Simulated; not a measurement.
**The germanium atom (triplet): from Hartree-Fock to the top rungs, def2-SVP**

Aim: climb from Hartree-Fock through coupled cluster and multireference methods for the germanium atom (triplet) at one geometry and basis, and see what each rung misses.

Program: an electronic-structure code, Gaussian basis. Level of theory: def2-SVP, correlated electrons: outside noble gas. These are calculated values, not measurements.

Plan: UHF; CCSD(T) on ROHF; CCSD(T) on UHF; BCCD(T) on ROHF; CISD; CCSDT(Q) on ROHF; CCSDT(Q) on UHF; CASSCF and MRCISD+Q, 4 electrons in 4 orbitals; CASSCF and MRCISD+Q(relaxed), 4 electrons in 4 orbitals; CASSCF and NEVPT4(SD), 4 electrons in 4 orbitals; CASSCF and NEVPT2, 4 electrons in 4 orbitals.

### Step 1. The atom

A free atom, in its lowest state of this spin that the program finds. No spin-orbit coupling is included. The filled d shell of Ge may be among the frozen orbitals whatever the setting's name suggests; the logs give the count.

1 atom, charge 0, spin multiplicity 3.

In the tables R marks a restricted open-shell determinant and U an unrestricted one; 'valence' is the active space of 4 electrons in 4 orbitals; correlation energies count from the lowest restricted Hartree-Fock solution.

### Step 2. UHF

File in.yaml:

```yaml
crystal:
  periodic: [false, false, false]
  atoms:
    - {symbol: Ge, position_ang: [0.000000, 0.000000, 0.000000]}
basis:
  gaussian: {orbitals: def2-SVP}
magnetization: {spin_polarized: true, initial_magnetization: 2}
hamiltonian: {xc: hf}
output: {orbitals: {seedname: orbitals}}
```

The run is started by

```bash
$ dft run in.yaml --threads 1 --pin off --events-out ev --progress --plain --max-ram 2393MiB
```

What it wrote:

```text
Functional definition: HF
  name "HF"
  cite "Fock, Z. Phys. 61, 126 (1930) doi:10.1007/BF01340294"
  parent pbe
  exchange = exact_x
  correlation = 0
220 factors; integrals over basis functions are off by at most 4.1e-4 eV
mean field evaluation 1: about -56465.0310 eV, gradient 3.6e0 eV
mean field evaluation 2: about -56465.0311 eV, gradient 3.6e0 eV
mean field evaluation 4: about -56465.2059 eV, gradient 1.1e-1 eV
mean field evaluation 8: about -56465.2061 eV, gradient 9.9e-6 eV
mean field evaluation 16: about -56465.1857 eV, gradient 1.2e0 eV
mean field -56465.20606705 eV, -2075.0580494726 hartree, gradient 9.8e-6 eV, S^2 2.009032; 0 other end points of the search recorded, 0 dependent functions left out
reference -56465.20606705 eV, -2075.0580494726 hartree; 17, 15 occupied and 15, 17 virtual orbitals, 220 factors
Total energy: -56465.20606705 eV, -2075.0580494726 hartree
```

Run time: 0.18 s. Hardware: 1 thread of Arm Neoverse V1, shared host.

From the report: ⟨S²⟩ of the determinant 2.009 (pure triplet: 2.00).

### Step 3. CCSD(T) on ROHF

File in.yaml:

```yaml
crystal:
  periodic: [false, false, false]
  atoms:
    - {symbol: Ge, position_ang: [0.000000, 0.000000, 0.000000]}
basis:
  gaussian: {orbitals: def2-SVP}
magnetization: {spin_polarized: false, initial_magnetization: 2}
correlation: {method: ccsd_t, electrons: outside_noble_gas}
```

The command is unchanged.

What it wrote (excerpt; [...] marks lines left out):

```text
Functional definition: HF
  name "HF"
  cite "Fock, Z. Phys. 61, 126 (1930) doi:10.1007/BF01340294"
  parent pbe
[...]
220 factors; integrals over basis functions are off by at most 4.1e-4 eV
[...]
mean field -56465.11081952 eV, -2075.0545491905 hartree, gradient 3.7e-6 eV, S^2 2.000000; 4 other end points of the search recorded, 0 dependent functions left out
[...]
14 core orbitals not correlated: weight in the atoms' cores, before any rotation towards them, 1.000 or more for the frozen orbitals, at most 0.000 for the correlated occupied ones
reference -56465.11081952 eV, -2075.0545491905 hartree; 3, 1 occupied and 15, 17 virtual orbitals, 220 factors
second order -1.14305074 eV of doubles, -0.05295658 eV of singles
cycle   1  -1.50389846 eV  change   -3.1e-1 eV  update   4.9e-2
[...]
cycle   9  -1.63112469 eV  change    1.3e-6 eV  update   1.6e-7
perturbative correction -0.02491190 eV, -0.0009154953 hartree
Total energy: -56466.76685610 eV, -2075.1154074126 hartree
```

Wall time 0.48 s (1 thread of Arm Neoverse V1, shared host).

From the report: correlation -1.6560 eV; T1 0.020; largest double amplitude 0.10.

### Step 4. CCSD(T) on UHF

File in.yaml:

```yaml
crystal:
  periodic: [false, false, false]
  atoms:
    - {symbol: Ge, position_ang: [0.000000, 0.000000, 0.000000]}
basis:
  gaussian: {orbitals: def2-SVP}
magnetization: {spin_polarized: true, initial_magnetization: 2}
correlation: {method: ccsd_t, electrons: outside_noble_gas}
```

The command is unchanged.

What it wrote (excerpt; [...] marks lines left out):

```text
Functional definition: HF
  name "HF"
  cite "Fock, Z. Phys. 61, 126 (1930) doi:10.1007/BF01340294"
  parent pbe
[...]
220 factors; integrals over basis functions are off by at most 4.1e-4 eV
[...]
mean field -56465.20606705 eV, -2075.0580494726 hartree, gradient 1.5e-6 eV, S^2 2.009032; 5 other end points of the search recorded, 0 dependent functions left out
14 core orbitals not correlated: weight in the atoms' cores, before any rotation towards them, 1.000 or more for the frozen orbitals, at most 0.000 for the correlated occupied ones
reference -56465.20606705 eV, -2075.0580494726 hartree; 3, 1 occupied and 15, 17 virtual orbitals, 220 factors
second order -1.11531122 eV of doubles, -0.00000000 eV of singles
cycle   1  -1.41429235 eV  change   -3.0e-1 eV  update   5.0e-2
[...]
cycle   9  -1.54874927 eV  change    1.0e-6 eV  update   1.5e-7
perturbative correction -0.02285558 eV, -0.0008399270 hartree
Total energy: -56466.77767190 eV, -2075.1158048856 hartree
```

Run time: 0.42 s. Hardware: 1 thread of Arm Neoverse V1, shared host.

From the report: ⟨S²⟩ of the determinant 2.009 (pure triplet: 2.00); correlation -1.5716 eV; T1 0.008; largest double amplitude 0.10.

### Step 5. BCCD(T) on ROHF

File in.yaml:

```yaml
crystal:
  periodic: [false, false, false]
  atoms:
    - {symbol: Ge, position_ang: [0.000000, 0.000000, 0.000000]}
basis:
  gaussian: {orbitals: def2-SVP}
magnetization: {spin_polarized: false, initial_magnetization: 2}
correlation: {method: bccd_t, electrons: outside_noble_gas}
```

Launched as before.

What it wrote (excerpt; [...] marks lines left out):

```text
Functional definition: HF
  name "HF"
  cite "Fock, Z. Phys. 61, 126 (1930) doi:10.1007/BF01340294"
  parent pbe
[...]
220 factors; integrals over basis functions are off by at most 4.1e-4 eV
[...]
mean field -56465.11081952 eV, -2075.0545491905 hartree, gradient 3.7e-6 eV, S^2 2.000000; 4 other end points of the search recorded, 0 dependent functions left out
[...]
14 core orbitals not correlated: weight in the atoms' cores, before any rotation towards them, 1.000 or more for the frozen orbitals, at most 0.000 for the correlated occupied ones
reference -56465.11081952 eV, -2075.0545491905 hartree; 3, 1 occupied and 15, 17 virtual orbitals, 220 factors
second order -1.14305074 eV of doubles, -0.05295658 eV of singles
cycle   1  -1.50909524 eV  change   -3.1e-1 eV  update   4.9e-2
[...]
cycle   8  -1.63229114 eV  change   -9.5e-7 eV  update   5.2e-7
perturbative correction -0.02384508 eV, -0.0008762905 hartree
Total energy: -56466.76695574 eV, -2075.1154110742 hartree
```

Run time: 0.54 s. Hardware: 1 thread of Arm Neoverse V1, shared host.

From the report: correlation -1.6561 eV; largest double amplitude 0.10.

### Step 6. CISD

in.yaml: that of step 5 with these lines changed.

```diff
@@ -7,2 +7,2 @@
 magnetization: {spin_polarized: false, initial_magnetization: 2}
-correlation: {method: bccd_t, electrons: outside_noble_gas}
+correlation: {active_space: {ras: {orbitals: [1, 2, 15], electrons: 4, max_holes: 2, max_particles: 2}, fixed_orbitals: true}}
```

Same command.

What it wrote:

```text
Functional definition: HF
  name "HF"
  cite "Fock, Z. Phys. 61, 126 (1930) doi:10.1007/BF01340294"
  parent pbe
  exchange = exact_x
  correlation = 0
220 factors; integrals over basis functions are off by at most 4.1e-4 eV
mean field evaluation 1: about -56464.9454 eV, gradient 3.3e0 eV
mean field evaluation 2: about -56464.9454 eV, gradient 3.3e0 eV
mean field evaluation 4: about -56465.1099 eV, gradient 6.4e-1 eV
mean field evaluation 8: about -56465.1108 eV, gradient 2.0e-6 eV
mean field evaluation 16: about -56465.1109 eV, gradient 1.3e-1 eV
mean field -56465.11081952 eV, -2075.0545491905 hartree, gradient 3.7e-6 eV, S^2 2.000000; 3 other end points of the search recorded, 0 dependent functions left out
reference -56465.11081952 eV, -2075.0545491905 hartree; 17, 15 occupied and 15, 17 virtual orbitals, 220 factors
state -56466.73413780 eV, -2075.1142050370 hartree
Total energy: -56466.73413780 eV, -2075.1142050370 hartree
```

Wall time 0.27 s (1 thread of Arm Neoverse V1, shared host).

From the report: 384 determinants.

### Step 7. CCSDT(Q) on ROHF

File in.yaml:

```yaml
crystal:
  periodic: [false, false, false]
  atoms:
    - {symbol: Ge, position_ang: [0.000000, 0.000000, 0.000000]}
basis:
  gaussian: {orbitals: def2-SVP}
magnetization: {spin_polarized: false, initial_magnetization: 2}
correlation: {method: ccsdt_q, electrons: outside_noble_gas}
```

Launched as before.

What it wrote (excerpt; [...] marks lines left out):

```text
Functional definition: HF
  name "HF"
  cite "Fock, Z. Phys. 61, 126 (1930) doi:10.1007/BF01340294"
  parent pbe
[...]
284 factors; integrals over basis functions are off by at most 4.2e-8 eV
[...]
mean field -56465.11082294 eV, -2075.0545493164 hartree, gradient 1.6e-6 eV, S^2 2.000000; 4 other end points of the search recorded, 0 dependent functions left out
[...]
14 core orbitals not correlated: weight in the atoms' cores, before any rotation towards them, 1.000 or more for the frozen orbitals, at most 0.000 for the correlated occupied ones
reference -56465.11082294 eV, -2075.0545493164 hartree; 3, 1 occupied and 15, 17 virtual orbitals, 284 factors
second order -1.14310422 eV of doubles, -0.05295665 eV of singles
cycle   1  -1.50394607 eV  change   -3.1e-1 eV  update   5.1e-2
[...]
cycle  11  -1.66425947 eV  change    3.4e-8 eV  update   2.2e-8
perturbative correction -0.00070174 eV, -0.0000257886 hartree
Total energy: -56466.77578416 eV, -2075.1157355126 hartree
```

Run time: 1.3 s. Hardware: 1 thread of Arm Neoverse V1, shared host.

From the report: correlation -1.6650 eV; T1 0.020; largest double amplitude 0.10.

### Step 8. CCSDT(Q) on UHF

File in.yaml:

```yaml
crystal:
  periodic: [false, false, false]
  atoms:
    - {symbol: Ge, position_ang: [0.000000, 0.000000, 0.000000]}
basis:
  gaussian: {orbitals: def2-SVP}
magnetization: {spin_polarized: true, initial_magnetization: 2}
correlation: {method: ccsdt_q, electrons: outside_noble_gas}
```

Launched as before.

What it wrote (excerpt; [...] marks lines left out):

```text
Functional definition: HF
  name "HF"
  cite "Fock, Z. Phys. 61, 126 (1930) doi:10.1007/BF01340294"
  parent pbe
[...]
284 factors; integrals over basis functions are off by at most 4.2e-8 eV
[...]
mean field -56465.20607080 eV, -2075.0580496104 hartree, gradient 2.3e-6 eV, S^2 2.009032; 4 other end points of the search recorded, 0 dependent functions left out
14 core orbitals not correlated: weight in the atoms' cores, before any rotation towards them, 1.000 or more for the frozen orbitals, at most 0.000 for the correlated occupied ones
reference -56465.20607080 eV, -2075.0580496104 hartree; 3, 1 occupied and 15, 17 virtual orbitals, 284 factors
second order -1.11536315 eV of doubles, -0.00000000 eV of singles
cycle   1  -1.41433938 eV  change   -3.0e-1 eV  update   5.1e-2
[...]
cycle  10  -1.57940588 eV  change   -4.3e-7 eV  update   9.5e-8
perturbative correction -0.00067907 eV, -0.0000249555 hartree
Total energy: -56466.78615575 eV, -2075.1161166614 hartree
```

It took 1.2 s on 1 thread of Arm Neoverse V1, shared host.

From the report: ⟨S²⟩ of the determinant 2.009 (pure triplet: 2.00); correlation -1.5801 eV; T1 0.008; largest double amplitude 0.10.

### Step 9. CASSCF and MRCISD+Q, 4 electrons in 4 orbitals

File in.yaml:

```yaml
crystal:
  periodic: [false, false, false]
  atoms:
    - {symbol: Ge, position_ang: [0.000000, 0.000000, 0.000000]}
basis:
  gaussian: {orbitals: def2-SVP}
magnetization: {spin_polarized: false, initial_magnetization: 2}
correlation: {method: fic_mrcisd_q, electrons: outside_noble_gas, active_space: {window: {electrons: 4, orbitals: 4}, shells: [{species: Ge, l: s, shell: 4}, {species: Ge, l: p, shell: 4}]}}
```

Same command.

What it wrote (excerpt; [...] marks lines left out):

```text
Functional definition: HF
  name "HF"
  cite "Fock, Z. Phys. 61, 126 (1930) doi:10.1007/BF01340294"
  parent pbe
[...]
284 factors; integrals over basis functions are off by at most 4.2e-8 eV
[...]
mean field -56465.11082294 eV, -2075.0545493164 hartree, gradient 1.6e-6 eV, S^2 2.000000; 3 other end points of the search recorded, 0 dependent functions left out
reference -56465.11082294 eV, -2075.0545493164 hartree; 17, 15 occupied and 15, 17 virtual orbitals, 284 factors
state -56465.44126001 eV, -2075.0666926545 hartree
contracted CI cycle   1: correlation 0.00000000 eV, 0.0000000000 hartree, residual 6.71e0 eV
contracted CI cycle   2: correlation -1.27606298 eV, -0.0468944495 hartree, residual 1.18e0 eV
contracted CI cycle   3: correlation -1.30832542 eV, -0.0480800722 hartree, residual 1.50e-1 eV
contracted CI cycle   4: correlation -1.30893918 eV, -0.0481026277 hartree, residual 3.22e-2 eV
contracted CI cycle   5: correlation -1.30896407 eV, -0.0481035424 hartree, residual 6.30e-3 eV
contracted CI cycle   6: correlation -1.30896485 eV, -0.0481035711 hartree, residual 1.10e-3 eV
contracted CI cycle   7: correlation -1.30896488 eV, -0.0481035720 hartree, residual 2.28e-4 eV
state -56465.44126001 eV, -2075.0666926545 hartree; corrected -56466.80603781 eV, -2075.1168473136 hartree
Total energy: -56466.80603781 eV, -2075.1168473136 hartree
Checks for a lower state left out: starts, orbital_swaps
```

Wall time 0.51 s (1 thread of Arm Neoverse V1, shared host).

From the report: 4 determinants; active occupations 1.97, 1.00, 1.00, 0.03.

### Step 10. CASSCF and MRCISD+Q(relaxed), 4 electrons in 4 orbitals

File in.yaml:

```yaml
crystal:
  periodic: [false, false, false]
  atoms:
    - {symbol: Ge, position_ang: [0.000000, 0.000000, 0.000000]}
basis:
  gaussian: {orbitals: def2-SVP}
magnetization: {spin_polarized: false, initial_magnetization: 2}
correlation: {method: fic_mrcisd_q_relaxed, electrons: outside_noble_gas, active_space: {window: {electrons: 4, orbitals: 4}, shells: [{species: Ge, l: s, shell: 4}, {species: Ge, l: p, shell: 4}]}}
```

Same command.

What it wrote (excerpt; [...] marks lines left out):

```text
Functional definition: HF
  name "HF"
  cite "Fock, Z. Phys. 61, 126 (1930) doi:10.1007/BF01340294"
  parent pbe
[...]
284 factors; integrals over basis functions are off by at most 4.2e-8 eV
[...]
mean field -56465.11082294 eV, -2075.0545493164 hartree, gradient 1.6e-6 eV, S^2 2.000000; 3 other end points of the search recorded, 0 dependent functions left out
reference -56465.11082294 eV, -2075.0545493164 hartree; 17, 15 occupied and 15, 17 virtual orbitals, 284 factors
state -56465.44126001 eV, -2075.0666926545 hartree
contracted CI cycle   1: correlation 0.00000000 eV, 0.0000000000 hartree, residual 6.71e0 eV
contracted CI cycle   2: correlation -1.27606298 eV, -0.0468944495 hartree, residual 1.19e0 eV
contracted CI cycle   3: correlation -1.30901375 eV, -0.0481053680 hartree, residual 2.19e-1 eV
contracted CI cycle   4: correlation -1.31019239 eV, -0.0481486823 hartree, residual 5.69e-2 eV
contracted CI cycle   5: correlation -1.31028337 eV, -0.0481520256 hartree, residual 1.47e-2 eV
contracted CI cycle   6: correlation -1.31028813 eV, -0.0481522007 hartree, residual 2.58e-3 eV
contracted CI cycle   7: correlation -1.31028827 eV, -0.0481522056 hartree, residual 4.44e-4 eV
contracted CI cycle   8: correlation -1.31028827 eV, -0.0481522058 hartree, residual 7.22e-5 eV
state -56465.44126001 eV, -2075.0666926545 hartree; corrected -56466.80746350 eV, -2075.1168997069 hartree
Total energy: -56466.80746350 eV, -2075.1168997069 hartree
Checks for a lower state left out: starts, orbital_swaps
```

Run time: 0.57 s. Hardware: 1 thread of Arm Neoverse V1, shared host.

From the report: 4 determinants; active occupations 1.97, 1.00, 1.00, 0.03.

### Step 11. CASSCF and NEVPT4(SD), 4 electrons in 4 orbitals

File in.yaml:

```yaml
crystal:
  periodic: [false, false, false]
  atoms:
    - {symbol: Ge, position_ang: [0.000000, 0.000000, 0.000000]}
basis:
  gaussian: {orbitals: def2-SVP}
magnetization: {spin_polarized: false, initial_magnetization: 2}
correlation: {method: fic_nevpt4_sd, electrons: outside_noble_gas, active_space: {window: {electrons: 4, orbitals: 4}, shells: [{species: Ge, l: s, shell: 4}, {species: Ge, l: p, shell: 4}]}}
```

Same command.

What it wrote:

```text
Functional definition: HF
  name "HF"
  cite "Fock, Z. Phys. 61, 126 (1930) doi:10.1007/BF01340294"
  parent pbe
  exchange = exact_x
  correlation = 0
284 factors; integrals over basis functions are off by at most 4.2e-8 eV
mean field evaluation 1: about -56464.9454 eV, gradient 3.3e0 eV
mean field evaluation 2: about -56464.9454 eV, gradient 3.3e0 eV
mean field evaluation 4: about -56465.1100 eV, gradient 6.4e-1 eV
mean field evaluation 8: about -56465.1108 eV, gradient 2.6e-4 eV
mean field evaluation 16: about -56465.1108 eV, gradient 6.8e-4 eV
mean field evaluation 32: about -56465.1108 eV, gradient 9.0e-5 eV
mean field -56465.11082294 eV, -2075.0545493164 hartree, gradient 1.6e-6 eV, S^2 2.000000; 3 other end points of the search recorded, 0 dependent functions left out
reference -56465.11082294 eV, -2075.0545493164 hartree; 17, 15 occupied and 15, 17 virtual orbitals, 284 factors
state -56465.44126001 eV, -2075.0666926545 hartree
state -56465.44126001 eV, -2075.0666926545 hartree; corrected -56466.76840905 eV, -2075.1154644823 hartree
Total energy: -56466.76840905 eV, -2075.1154644823 hartree
Checks for a lower state left out: starts, orbital_swaps
```

Run time: 0.48 s. Hardware: 1 thread of Arm Neoverse V1, shared host.

From the report: 4 determinants; active occupations 1.97, 1.00, 1.00, 0.03.

### Step 12. CASSCF and NEVPT2, 4 electrons in 4 orbitals

File in.yaml:

```yaml
crystal:
  periodic: [false, false, false]
  atoms:
    - {symbol: Ge, position_ang: [0.000000, 0.000000, 0.000000]}
basis:
  gaussian: {orbitals: def2-SVP}
magnetization: {spin_polarized: false, initial_magnetization: 2}
correlation: {method: sc_nevpt2, electrons: outside_noble_gas, active_space: {window: {electrons: 4, orbitals: 4}, shells: [{species: Ge, l: s, shell: 4}, {species: Ge, l: p, shell: 4}]}}
```

Same command.

What it wrote:

```text
Functional definition: HF
  name "HF"
  cite "Fock, Z. Phys. 61, 126 (1930) doi:10.1007/BF01340294"
  parent pbe
  exchange = exact_x
  correlation = 0
284 factors; integrals over basis functions are off by at most 4.2e-8 eV
mean field evaluation 1: about -56464.9454 eV, gradient 3.3e0 eV
mean field evaluation 2: about -56464.9454 eV, gradient 3.3e0 eV
mean field evaluation 4: about -56465.1100 eV, gradient 6.4e-1 eV
mean field evaluation 8: about -56465.1108 eV, gradient 2.6e-4 eV
mean field evaluation 16: about -56465.1108 eV, gradient 6.8e-4 eV
mean field evaluation 32: about -56465.1108 eV, gradient 9.0e-5 eV
mean field -56465.11082294 eV, -2075.0545493164 hartree, gradient 1.6e-6 eV, S^2 2.000000; 3 other end points of the search recorded, 0 dependent functions left out
reference -56465.11082294 eV, -2075.0545493164 hartree; 17, 15 occupied and 15, 17 virtual orbitals, 284 factors
state -56465.44126001 eV, -2075.0666926545 hartree
state -56465.44126001 eV, -2075.0666926545 hartree; corrected -56466.45103101 eV, -2075.1038010545 hartree
Total energy: -56466.45103101 eV, -2075.1038010545 hartree
Checks for a lower state left out: starts, orbital_swaps
```

Wall time 0.33 s (1 thread of Arm Neoverse V1, shared host).

From the report: 4 determinants; active occupations 1.97, 1.00, 1.00, 0.03.

### Step 13. How many determinants matter

Natural occupations of the CASSCF valence state about the gap (report; correlated orbitals 1 to 4): 1.966, 1.000, 1.000, 0.034. The count of effectively unpaired electrons, Σ n²(2 − n)², is 2.01; a single determinant of this spin has 2.

### Step 14. Misses and costs

The yardstick is UCCSDT(Q), where the cluster series has nearly closed. 

Differences are taken before rounding.

```csv
method,energy from the lowest RHF (meV),from UCCSDT(Q) (meV),time
RHF,0.0,+1675.3,
UHF,-95.2,+1580.1,
RMP2,-1196.0,+479.3,
UMP2,-1210.6,+464.8,
CISD,-1623.3,+52.0,0.27 s
RCCSD,-1631.1,+44.2,
UCCSD,-1644.0,+31.3,
RCCSD(T),-1656.0,+19.3,0.48 s
UCCSD(T),-1666.9,+8.5,0.42 s
BCCD(T),-1656.1,+19.2,0.54 s
RCCSDT,-1664.3,+11.1,
UCCSDT,-1674.7,+0.7,
RCCSDT(Q),-1665.0,+10.4,1.3 s
UCCSDT(Q),-1675.3,0,1.2 s
CASSCF valence,-330.4,+1344.9,
NEVPT2 valence,-1340.2,+335.1,0.33 s
NEVPT4(SD) valence,-1657.6,+17.7,0.48 s
MRCISD valence,-1639.4,+35.9,
MRCISD+Q valence,-1695.2,-19.9,0.51 s
MRCISD+Q(relaxed) valence,-1696.6,-21.3,0.57 s
```

Levels quicker than the yardstick that no quicker level beats, quickest first: CISD (0.27 s, +52.0 meV); UCCSD(T) (0.42 s, +8.5 meV). Runs this short are mostly start-up, so their order is noise.

### Step 15. Summary of results

| quantity | value |
| --- | --- |
| correlation energy, UCCSDT(Q) | -1.6753 eV |
| RMP2 from UCCSDT(Q) | +479.3 meV |
| UMP2 from UCCSDT(Q) | +464.8 meV |
| RCCSD from UCCSDT(Q) | +44.2 meV |
| RCCSD(T) from UCCSDT(Q) | +19.3 meV |
| UCCSD(T) from UCCSDT(Q) | +8.5 meV |
| RCCSDT(Q) from UCCSDT(Q) | +10.4 meV |
| NEVPT2 valence from UCCSDT(Q) | +335.1 meV |
| NEVPT4(SD) valence from UCCSDT(Q) | +17.7 meV |
| MRCISD+Q valence from UCCSDT(Q) | -19.9 meV |
| levels of the table within 1 kcal/mol (43 meV) | UCCSD, RCCSD(T), UCCSD(T), BCCD(T), RCCSDT, UCCSDT, RCCSDT(Q), NEVPT4(SD) valence, MRCISD valence, MRCISD+Q valence, MRCISD+Q(relaxed) valence |
| T1 diagnostic | 0.020 |
| effectively unpaired electrons | 2.01 |

**Reading.** RCCSD(T) lands +19.3 meV from the yardstick (1.2 % of the correlation energy). One determinant dominates. Of the multireference levels listed NEVPT4(SD) valence comes nearest in total energy (+17.7 meV), which doesn't show that its space is the better one. These misses are within one basis, not against nature; the frozen cores of restricted and unrestricted runs differ, which can shift their rows.
